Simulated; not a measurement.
# NaSe+ (triplet): SPW92, PBE, r2SCAN, PBE0, B3LYP over a scan of the distance Se1–Na2, cc-pVTZ

Aim: run NaSe+ (triplet) with these functionals over a scan of the distance Se1–Na2, and hold them against the top wave-function level at the same points.

The runs use an electronic-structure code, Gaussian basis; cc-pVTZ, all electrons in the functionals.

The runs, in order: SPW92, PBE, r2SCAN, PBE0, B3LYP, at 2.633 Å; 2.957 Å; 3.184 Å; 4.148 Å; 5.545 Å; 7.864 Å.

32 further runs of the same task are left out: 23 for a known fault of the program, 7 that didn't finish, 2 set aside as unsound or not needed.

## Step 1: The geometry

The geometry derives from a PBE0/def2-TZVP stationary point (not a proven minimum). One bond is set to the value named and the two fragments are kept rigid. No spin-orbit coupling is included. The filled d shell of Se may be among the frozen orbitals whatever the setting's name suggests; the logs give the count.

2 atoms, charge 1, spin multiplicity 3.

Atoms are counted from 1 here; the program's logs count them from 0.

Bond lengths: Se1–Na2 2.957 Å.

No dispersion term is added. B3LYP takes the VWN-RPA correlation.

The geometry shown and the zero of energy belong to the point 2.957 Å. The yardstick, UCCSDT(Q), and other wave-function levels (R restricted, U unrestricted, valence and pair active spaces) come from earlier runs.

## Step 2: SPW92, 2.633 Å

in.yaml

```yaml
crystal:
  periodic: [false, false, false]
  atoms:
    - {symbol: Se, position_ang: [0.000000, 0.000000, 0.000000]}
    - {symbol: Na, position_ang: [0.000000, 0.000000, 2.633000]}
basis:
  gaussian: {orbitals: cc-pVTZ}
total_charge: 1
magnetization: {spin_polarized: true, initial_magnetization: 2}
hamiltonian: {xc: {name: SPW92}}
```

Command:

```bash
dft run in.yaml --threads 1 --pin off --events-out ev --progress --plain --max-ram 2393MiB
```

Log, shortened:

```text
Functional definition: SPW92
  name "SPW92"
  cite "Dirac, Proc. Camb. Phil. Soc. 26, 376 (1930) doi:10.1017/S0305004100016108"
  cite "Slater, Phys. Rev. 81, 385 (1951) doi:10.1103/PhysRev.81.385"
  cite "Perdew & Wang, Phys. Rev. B 45, 13244 (1992) doi:10.1103/PhysRevB.45.13244"
[...]
644 factors; their error is unknown
[...]
mean field -69643.45272802 eV, -2559.3496817269 hartree, gradient 2.2e-5 eV, S^2 2.001934; 5 other end points of the search recorded, 0 dependent functions left out
reference -69643.45276801 eV, -2559.3496831968 hartree; 23, 21 occupied and 54, 56 virtual orbitals, 644 factors
Total energy: -69643.45276801 eV, -2559.3496831968 hartree
```

Run time: 3.7 s. Hardware: 1 thread of Arm Neoverse V1, shared host.

From the report: ⟨S²⟩ of the determinant 2.002 (pure triplet: 2.00).

## Step 3: SPW92, 2.957 Å

Edit in.yaml of step 2 so:

```diff
@@ -4,3 +4,3 @@
     - {symbol: Se, position_ang: [0.000000, 0.000000, 0.000000]}
-    - {symbol: Na, position_ang: [0.000000, 0.000000, 2.633000]}
+    - {symbol: Na, position_ang: [0.000000, 0.000000, 2.957400]}
 basis:
```

The command is unchanged.

Log, shortened:

```text
Functional definition: SPW92
  name "SPW92"
  cite "Dirac, Proc. Camb. Phil. Soc. 26, 376 (1930) doi:10.1017/S0305004100016108"
  cite "Slater, Phys. Rev. 81, 385 (1951) doi:10.1103/PhysRev.81.385"
  cite "Perdew & Wang, Phys. Rev. B 45, 13244 (1992) doi:10.1103/PhysRevB.45.13244"
[...]
644 factors; their error is unknown
[...]
mean field -69643.53683978 eV, -2559.3527727771 hartree, gradient 1.6e-5 eV, S^2 2.002420; 5 other end points of the search recorded, 0 dependent functions left out
reference -69643.53687288 eV, -2559.3527739937 hartree; 23, 21 occupied and 54, 56 virtual orbitals, 644 factors
Total energy: -69643.53687288 eV, -2559.3527739937 hartree
```

Wall time 3.6 s (1 thread of Arm Neoverse V1, shared host).

From the report: ⟨S²⟩ of the determinant 2.002 (pure triplet: 2.00).

## Step 4: SPW92, 3.184 Å

Edit in.yaml of step 3 so:

```diff
@@ -4,3 +4,3 @@
     - {symbol: Se, position_ang: [0.000000, 0.000000, 0.000000]}
-    - {symbol: Na, position_ang: [0.000000, 0.000000, 2.957400]}
+    - {symbol: Na, position_ang: [0.000000, 0.000000, 3.184000]}
 basis:
```

Same command.

Log, shortened:

```text
Functional definition: SPW92
  name "SPW92"
  cite "Dirac, Proc. Camb. Phil. Soc. 26, 376 (1930) doi:10.1017/S0305004100016108"
  cite "Slater, Phys. Rev. 81, 385 (1951) doi:10.1103/PhysRev.81.385"
  cite "Perdew & Wang, Phys. Rev. B 45, 13244 (1992) doi:10.1103/PhysRevB.45.13244"
[...]
644 factors; their error is unknown
[...]
mean field -69643.48708763 eV, -2559.3509444195 hartree, gradient 1.9e-5 eV, S^2 2.002818; 5 other end points of the search recorded, 0 dependent functions left out
reference -69643.48711938 eV, -2559.3509455863 hartree; 23, 21 occupied and 54, 56 virtual orbitals, 644 factors
Total energy: -69643.48711938 eV, -2559.3509455863 hartree
```

It took 3.3 s on 1 thread of Arm Neoverse V1, shared host.

From the report: ⟨S²⟩ of the determinant 2.003 (pure triplet: 2.00).

From 2.957 Å: +1.1 kcal/mol.

## Step 5: SPW92, 4.148 Å

Edit in.yaml of step 4 so:

```diff
@@ -4,3 +4,3 @@
     - {symbol: Se, position_ang: [0.000000, 0.000000, 0.000000]}
-    - {symbol: Na, position_ang: [0.000000, 0.000000, 3.184000]}
+    - {symbol: Na, position_ang: [0.000000, 0.000000, 4.148000]}
 basis:
```

The command is unchanged.

Log, shortened:

```text
Functional definition: SPW92
  name "SPW92"
  cite "Dirac, Proc. Camb. Phil. Soc. 26, 376 (1930) doi:10.1017/S0305004100016108"
  cite "Slater, Phys. Rev. 81, 385 (1951) doi:10.1103/PhysRev.81.385"
  cite "Perdew & Wang, Phys. Rev. B 45, 13244 (1992) doi:10.1103/PhysRevB.45.13244"
[...]
644 factors; their error is unknown
[...]
mean field -69643.15885409 eV, -2559.3388820593 hartree, gradient 5.9e-6 eV, S^2 2.003892; 4 other end points of the search recorded, 0 dependent functions left out
reference -69643.15888958 eV, -2559.3388833635 hartree; 23, 21 occupied and 54, 56 virtual orbitals, 644 factors
Total energy: -69643.15888958 eV, -2559.3388833635 hartree
```

It took 3.2 s on 1 thread of Arm Neoverse V1, shared host.

From the report: ⟨S²⟩ of the determinant 2.004 (pure triplet: 2.00).

From 2.957 Å: +8.7 kcal/mol.

## Step 6: SPW92, 5.545 Å

Edit in.yaml of step 5 so:

```diff
@@ -4,3 +4,3 @@
     - {symbol: Se, position_ang: [0.000000, 0.000000, 0.000000]}
-    - {symbol: Na, position_ang: [0.000000, 0.000000, 4.148000]}
+    - {symbol: Na, position_ang: [0.000000, 0.000000, 5.545000]}
 basis:
```

Launched as before.

Log, shortened:

```text
Functional definition: SPW92
  name "SPW92"
  cite "Dirac, Proc. Camb. Phil. Soc. 26, 376 (1930) doi:10.1017/S0305004100016108"
  cite "Slater, Phys. Rev. 81, 385 (1951) doi:10.1103/PhysRev.81.385"
  cite "Perdew & Wang, Phys. Rev. B 45, 13244 (1992) doi:10.1103/PhysRevB.45.13244"
[...]
644 factors; their error is unknown
[...]
mean field -69642.93948901 eV, -2559.3308205412 hartree, gradient 2.3e-6 eV, S^2 2.002605; 5 other end points of the search recorded, 0 dependent functions left out
reference -69642.93953310 eV, -2559.3308221616 hartree; 23, 21 occupied and 54, 56 virtual orbitals, 644 factors
Total energy: -69642.93953310 eV, -2559.3308221616 hartree
```

It took 4.8 s on 1 thread of Arm Neoverse V1, shared host.

From the report: ⟨S²⟩ of the determinant 2.003 (pure triplet: 2.00).

From 2.957 Å: +13.8 kcal/mol.

## Step 7: SPW92, 7.864 Å

Edit in.yaml of step 6 so:

```diff
@@ -4,3 +4,3 @@
     - {symbol: Se, position_ang: [0.000000, 0.000000, 0.000000]}
-    - {symbol: Na, position_ang: [0.000000, 0.000000, 5.545000]}
+    - {symbol: Na, position_ang: [0.000000, 0.000000, 7.864000]}
 basis:
```

Same command.

Log, shortened:

```text
Functional definition: SPW92
  name "SPW92"
  cite "Dirac, Proc. Camb. Phil. Soc. 26, 376 (1930) doi:10.1017/S0305004100016108"
  cite "Slater, Phys. Rev. 81, 385 (1951) doi:10.1103/PhysRev.81.385"
  cite "Perdew & Wang, Phys. Rev. B 45, 13244 (1992) doi:10.1103/PhysRevB.45.13244"
[...]
644 factors; their error is unknown
[...]
mean field -69642.86170741 eV, -2559.3279621200 hartree, gradient 2.5e-6 eV, S^2 2.001567; 4 other end points of the search recorded, 0 dependent functions left out
reference -69642.86176855 eV, -2559.3279643672 hartree; 23, 21 occupied and 54, 56 virtual orbitals, 644 factors
Total energy: -69642.86176855 eV, -2559.3279643672 hartree
```

Wall time 5.5 s (1 thread of Arm Neoverse V1, shared host).

From the report: ⟨S²⟩ of the determinant 2.002 (pure triplet: 2.00).

From 2.957 Å: +15.6 kcal/mol.

## Step 8: PBE, 2.633 Å

in.yaml

```yaml
crystal:
  periodic: [false, false, false]
  atoms:
    - {symbol: Se, position_ang: [0.000000, 0.000000, 0.000000]}
    - {symbol: Na, position_ang: [0.000000, 0.000000, 2.633000]}
basis:
  gaussian: {orbitals: cc-pVTZ}
total_charge: 1
magnetization: {spin_polarized: true, initial_magnetization: 2}
hamiltonian: {xc: {name: PBE}}
output: {orbitals: {seedname: orbitals}}
```

Same command.

Log, shortened:

```text
Functional definition: PBE
  name "PBE"
  cite "Perdew, Burke & Ernzerhof, Phys. Rev. Lett. 77, 3865 (1996) doi:10.1103/PhysRevLett.77.3865"
  parent pbe
[...]
644 factors; their error is unknown
[...]
mean field -69747.06330328 eV, -2563.1573001381 hartree, gradient 2.1e-5 eV, S^2 2.003281; 5 other end points of the search recorded, 0 dependent functions left out
reference -69747.06334670 eV, -2563.1573017338 hartree; 23, 21 occupied and 54, 56 virtual orbitals, 644 factors
Total energy: -69747.06334670 eV, -2563.1573017338 hartree
```

It took 9 s on 1 thread of Arm Neoverse V1, shared host.

From the report: ⟨S²⟩ of the determinant 2.003 (pure triplet: 2.00).

## Step 9: PBE, 2.957 Å

Edit in.yaml of step 8 so:

```diff
@@ -4,3 +4,3 @@
     - {symbol: Se, position_ang: [0.000000, 0.000000, 0.000000]}
-    - {symbol: Na, position_ang: [0.000000, 0.000000, 2.633000]}
+    - {symbol: Na, position_ang: [0.000000, 0.000000, 2.957400]}
 basis:
```

Same command.

Log, shortened:

```text
Functional definition: PBE
  name "PBE"
  cite "Perdew, Burke & Ernzerhof, Phys. Rev. Lett. 77, 3865 (1996) doi:10.1103/PhysRevLett.77.3865"
  parent pbe
[...]
644 factors; their error is unknown
[...]
mean field -69747.19865825 eV, -2563.1622743416 hartree, gradient 2.1e-5 eV, S^2 2.003839; 5 other end points of the search recorded, 0 dependent functions left out
reference -69747.19869619 eV, -2563.1622757358 hartree; 23, 21 occupied and 54, 56 virtual orbitals, 644 factors
Total energy: -69747.19869619 eV, -2563.1622757358 hartree
```

Run time: 9.5 s. Hardware: 1 thread of Arm Neoverse V1, shared host.

From the report: ⟨S²⟩ of the determinant 2.004 (pure triplet: 2.00).

## Step 10: PBE, 3.184 Å

Edit in.yaml of step 9 so:

```diff
@@ -4,3 +4,3 @@
     - {symbol: Se, position_ang: [0.000000, 0.000000, 0.000000]}
-    - {symbol: Na, position_ang: [0.000000, 0.000000, 2.957400]}
+    - {symbol: Na, position_ang: [0.000000, 0.000000, 3.184000]}
 basis:
```

Launched as before.

Log, shortened:

```text
Functional definition: PBE
  name "PBE"
  cite "Perdew, Burke & Ernzerhof, Phys. Rev. Lett. 77, 3865 (1996) doi:10.1103/PhysRevLett.77.3865"
  parent pbe
[...]
644 factors; their error is unknown
[...]
mean field -69747.17060863 eV, -2563.1612435369 hartree, gradient 2.8e-5 eV, S^2 2.004279; 5 other end points of the search recorded, 0 dependent functions left out
reference -69747.17064541 eV, -2563.1612448885 hartree; 23, 21 occupied and 54, 56 virtual orbitals, 644 factors
Total energy: -69747.17064541 eV, -2563.1612448885 hartree
```

Run time: 8 s. Hardware: 1 thread of Arm Neoverse V1, shared host.

From the report: ⟨S²⟩ of the determinant 2.004 (pure triplet: 2.00).

From 2.957 Å: +0.6 kcal/mol.

## Step 11: PBE, 4.148 Å

Edit in.yaml of step 10 so:

```diff
@@ -4,3 +4,3 @@
     - {symbol: Se, position_ang: [0.000000, 0.000000, 0.000000]}
-    - {symbol: Na, position_ang: [0.000000, 0.000000, 3.184000]}
+    - {symbol: Na, position_ang: [0.000000, 0.000000, 4.148000]}
 basis:
```

The command is unchanged.

Log, shortened:

```text
Functional definition: PBE
  name "PBE"
  cite "Perdew, Burke & Ernzerhof, Phys. Rev. Lett. 77, 3865 (1996) doi:10.1103/PhysRevLett.77.3865"
  parent pbe
[...]
644 factors; their error is unknown
[...]
mean field -69746.87311038 eV, -2563.1503106779 hartree, gradient 5.3e-6 eV, S^2 2.005497; 5 other end points of the search recorded, 0 dependent functions left out
reference -69746.87315114 eV, -2563.1503121756 hartree; 23, 21 occupied and 54, 56 virtual orbitals, 644 factors
Total energy: -69746.87315114 eV, -2563.1503121756 hartree
```

Wall time 8.5 s (1 thread of Arm Neoverse V1, shared host).

From the report: ⟨S²⟩ of the determinant 2.005 (pure triplet: 2.00).

From 2.957 Å: +7.5 kcal/mol.

## Step 12: PBE, 5.545 Å

Edit in.yaml of step 11 so:

```diff
@@ -4,3 +4,3 @@
     - {symbol: Se, position_ang: [0.000000, 0.000000, 0.000000]}
-    - {symbol: Na, position_ang: [0.000000, 0.000000, 4.148000]}
+    - {symbol: Na, position_ang: [0.000000, 0.000000, 5.545000]}
 basis:
```

Same command.

Log, shortened:

```text
Functional definition: PBE
  name "PBE"
  cite "Perdew, Burke & Ernzerhof, Phys. Rev. Lett. 77, 3865 (1996) doi:10.1103/PhysRevLett.77.3865"
  parent pbe
[...]
644 factors; their error is unknown
[...]
mean field -69746.65190421 eV, -2563.1421815010 hartree, gradient 5.5e-6 eV, S^2 2.004480; 5 other end points of the search recorded, 0 dependent functions left out
reference -69746.65195552 eV, -2563.1421833867 hartree; 23, 21 occupied and 54, 56 virtual orbitals, 644 factors
Total energy: -69746.65195552 eV, -2563.1421833867 hartree
```

Run time: 12 s. Hardware: 1 thread of Arm Neoverse V1, shared host.

From the report: ⟨S²⟩ of the determinant 2.004 (pure triplet: 2.00).

From 2.957 Å: +12.6 kcal/mol.

## Step 13: PBE, 7.864 Å

Edit in.yaml of step 12 so:

```diff
@@ -4,3 +4,3 @@
     - {symbol: Se, position_ang: [0.000000, 0.000000, 0.000000]}
-    - {symbol: Na, position_ang: [0.000000, 0.000000, 5.545000]}
+    - {symbol: Na, position_ang: [0.000000, 0.000000, 7.864000]}
 basis:
```

Launched as before.

Log, shortened:

```text
Functional definition: PBE
  name "PBE"
  cite "Perdew, Burke & Ernzerhof, Phys. Rev. Lett. 77, 3865 (1996) doi:10.1103/PhysRevLett.77.3865"
  parent pbe
[...]
644 factors; their error is unknown
[...]
mean field -69746.56935995 eV, -2563.1391480553 hartree, gradient 8.6e-6 eV, S^2 2.002823; 7 other end points of the search recorded, 0 dependent functions left out
reference -69746.56943345 eV, -2563.1391507564 hartree; 23, 21 occupied and 54, 56 virtual orbitals, 644 factors
Total energy: -69746.56943345 eV, -2563.1391507564 hartree
```

It took 13 s on 1 thread of Arm Neoverse V1, shared host.

From the report: ⟨S²⟩ of the determinant 2.003 (pure triplet: 2.00).

From 2.957 Å: +14.5 kcal/mol.

## Step 14: r2SCAN, 2.633 Å

in.yaml

```yaml
crystal:
  periodic: [false, false, false]
  atoms:
    - {symbol: Se, position_ang: [0.000000, 0.000000, 0.000000]}
    - {symbol: Na, position_ang: [0.000000, 0.000000, 2.633000]}
basis:
  gaussian: {orbitals: cc-pVTZ}
total_charge: 1
magnetization: {spin_polarized: true, initial_magnetization: 2}
hamiltonian: {xc: {name: r2SCAN}}
output: {forces: true}
```

The command is unchanged.

Log, shortened:

```text
Functional definition: r2SCAN
  name "r2SCAN"
  cite "Furness, Kaplan, Ning, Perdew & Sun, J. Phys. Chem. Lett. 11, 8208 (2020) doi:10.1021/acs.jpclett.0c02405"
  cite "Furness, Kaplan, Ning, Perdew & Sun, J. Phys. Chem. Lett. 11, 9248 (2020) doi:10.1021/acs.jpclett.0c03077"
  parent r2scan
[...]
644 factors; their error is unknown
[...]
mean field -69759.03320967 eV, -2563.5971860844 hartree, gradient 1.7e-5 eV, S^2 2.005653; 5 other end points of the search recorded, 0 dependent functions left out
[...]
reference -69759.03322418 eV, -2563.5971866177 hartree; 23, 21 occupied and 54, 56 virtual orbitals, 644 factors
Total energy: -69759.03322418 eV, -2563.5971866177 hartree
Atom 0 at     0.000000     0.000000     0.000000 Å, force    -0.000000     0.000000    -1.010029 eV/Å
Atom 1 at     0.000000     0.000000     2.633000 Å, force    -0.000000    -0.000000     1.010029 eV/Å
Dipole moment:    -0.000000    -0.000000     1.552319 e Å
```

It took 22 s on 1 thread of Arm Neoverse V1, shared host.

From the report: ⟨S²⟩ of the determinant 2.006 (pure triplet: 2.00).

## Step 15: r2SCAN, 2.957 Å

Edit in.yaml of step 14 so:

```diff
@@ -4,3 +4,3 @@
     - {symbol: Se, position_ang: [0.000000, 0.000000, 0.000000]}
-    - {symbol: Na, position_ang: [0.000000, 0.000000, 2.633000]}
+    - {symbol: Na, position_ang: [0.000000, 0.000000, 2.957400]}
 basis:
```

Launched as before.

Log, shortened:

```text
Functional definition: r2SCAN
  name "r2SCAN"
  cite "Furness, Kaplan, Ning, Perdew & Sun, J. Phys. Chem. Lett. 11, 8208 (2020) doi:10.1021/acs.jpclett.0c02405"
  cite "Furness, Kaplan, Ning, Perdew & Sun, J. Phys. Chem. Lett. 11, 9248 (2020) doi:10.1021/acs.jpclett.0c03077"
  parent r2scan
[...]
644 factors; their error is unknown
[...]
mean field -69759.17400009 eV, -2563.6023600367 hartree, gradient 1.7e-5 eV, S^2 2.006277; 5 other end points of the search recorded, 0 dependent functions left out
[...]
reference -69759.17401274 eV, -2563.6023605017 hartree; 23, 21 occupied and 54, 56 virtual orbitals, 644 factors
Total energy: -69759.17401274 eV, -2563.6023605017 hartree
Atom 0 at     0.000000     0.000000     0.000000 Å, force    -0.000000    -0.000000    -0.031838 eV/Å
Atom 1 at     0.000000     0.000000     2.957400 Å, force    -0.000000    -0.000000     0.031838 eV/Å
Dipole moment:     0.000000     0.000000     1.785124 e Å
```

It took 21 s on 1 thread of Arm Neoverse V1, shared host.

From the report: ⟨S²⟩ of the determinant 2.006 (pure triplet: 2.00).

## Step 16: r2SCAN, 3.184 Å

in.yaml

```yaml
crystal:
  periodic: [false, false, false]
  atoms:
    - {symbol: Se, position_ang: [0.000000, 0.000000, 0.000000]}
    - {symbol: Na, position_ang: [0.000000, 0.000000, 3.184000]}
basis:
  gaussian: {orbitals: cc-pVTZ}
total_charge: 1
magnetization: {spin_polarized: true, initial_magnetization: 2}
hamiltonian: {xc: {name: r2SCAN}}
```

Same command.

Log, shortened:

```text
Functional definition: r2SCAN
  name "r2SCAN"
  cite "Furness, Kaplan, Ning, Perdew & Sun, J. Phys. Chem. Lett. 11, 8208 (2020) doi:10.1021/acs.jpclett.0c02405"
  cite "Furness, Kaplan, Ning, Perdew & Sun, J. Phys. Chem. Lett. 11, 9248 (2020) doi:10.1021/acs.jpclett.0c03077"
  parent r2scan
[...]
644 factors; their error is unknown
[...]
mean field -69759.14913872 eV, -2563.6014463983 hartree, gradient 2.7e-6 eV, S^2 2.006718; 5 other end points of the search recorded, 0 dependent functions left out
reference -69759.14915122 eV, -2563.6014468578 hartree; 23, 21 occupied and 54, 56 virtual orbitals, 644 factors
Total energy: -69759.14915122 eV, -2563.6014468578 hartree
```

Wall time 18 s (1 thread of Arm Neoverse V1, shared host).

From the report: ⟨S²⟩ of the determinant 2.007 (pure triplet: 2.00).

From 2.957 Å: +0.6 kcal/mol.

## Step 17: r2SCAN, 4.148 Å

in.yaml

```yaml
crystal:
  periodic: [false, false, false]
  atoms:
    - {symbol: Se, position_ang: [0.000000, 0.000000, 0.000000]}
    - {symbol: Na, position_ang: [0.000000, 0.000000, 4.148000]}
basis:
  gaussian: {orbitals: cc-pVTZ}
total_charge: 1
magnetization: {spin_polarized: true, initial_magnetization: 2}
hamiltonian: {xc: {name: r2SCAN}}
output: {forces: true}
```

Launched as before.

Log, shortened:

```text
Functional definition: r2SCAN
  name "r2SCAN"
  cite "Furness, Kaplan, Ning, Perdew & Sun, J. Phys. Chem. Lett. 11, 8208 (2020) doi:10.1021/acs.jpclett.0c02405"
  cite "Furness, Kaplan, Ning, Perdew & Sun, J. Phys. Chem. Lett. 11, 9248 (2020) doi:10.1021/acs.jpclett.0c03077"
  parent r2scan
[...]
644 factors; their error is unknown
[...]
mean field -69758.87180788 eV, -2563.5912546782 hartree, gradient 7.5e-6 eV, S^2 2.007285; 5 other end points of the search recorded, 0 dependent functions left out
[...]
reference -69758.87182277 eV, -2563.5912552253 hartree; 23, 21 occupied and 54, 56 virtual orbitals, 644 factors
Total energy: -69758.87182277 eV, -2563.5912552253 hartree
Atom 0 at     0.000000     0.000000     0.000000 Å, force     0.000000     0.000000     0.241672 eV/Å
Atom 1 at     0.000000     0.000000     4.148000 Å, force     0.000000     0.000000    -0.241672 eV/Å
Dipole moment:     0.000000     0.000000     2.816540 e Å
```

Run time: 21 s. Hardware: 1 thread of Arm Neoverse V1, shared host.

From the report: ⟨S²⟩ of the determinant 2.007 (pure triplet: 2.00).

From 2.957 Å: +7.0 kcal/mol.

## Step 18: r2SCAN, 5.545 Å

in.yaml

```yaml
crystal:
  periodic: [false, false, false]
  atoms:
    - {symbol: Se, position_ang: [0.000000, 0.000000, 0.000000]}
    - {symbol: Na, position_ang: [0.000000, 0.000000, 5.545000]}
basis:
  gaussian: {orbitals: cc-pVTZ}
total_charge: 1
magnetization: {spin_polarized: true, initial_magnetization: 2}
hamiltonian: {xc: {name: r2SCAN}}
```

Launched as before.

Log, shortened:

```text
Functional definition: r2SCAN
  name "r2SCAN"
  cite "Furness, Kaplan, Ning, Perdew & Sun, J. Phys. Chem. Lett. 11, 8208 (2020) doi:10.1021/acs.jpclett.0c02405"
  cite "Furness, Kaplan, Ning, Perdew & Sun, J. Phys. Chem. Lett. 11, 9248 (2020) doi:10.1021/acs.jpclett.0c03077"
  parent r2scan
[...]
644 factors; their error is unknown
[...]
mean field -69758.67757544 eV, -2563.5841167676 hartree, gradient 5.4e-6 eV, S^2 2.005784; 5 other end points of the search recorded, 0 dependent functions left out
reference -69758.67759511 eV, -2563.5841174903 hartree; 23, 21 occupied and 54, 56 virtual orbitals, 644 factors
Total energy: -69758.67759511 eV, -2563.5841174903 hartree
```

It took 29 s on 1 thread of Arm Neoverse V1, shared host.

From the report: ⟨S²⟩ of the determinant 2.006 (pure triplet: 2.00).

From 2.957 Å: +11.4 kcal/mol.

(Part 1 of 2 ends here.)
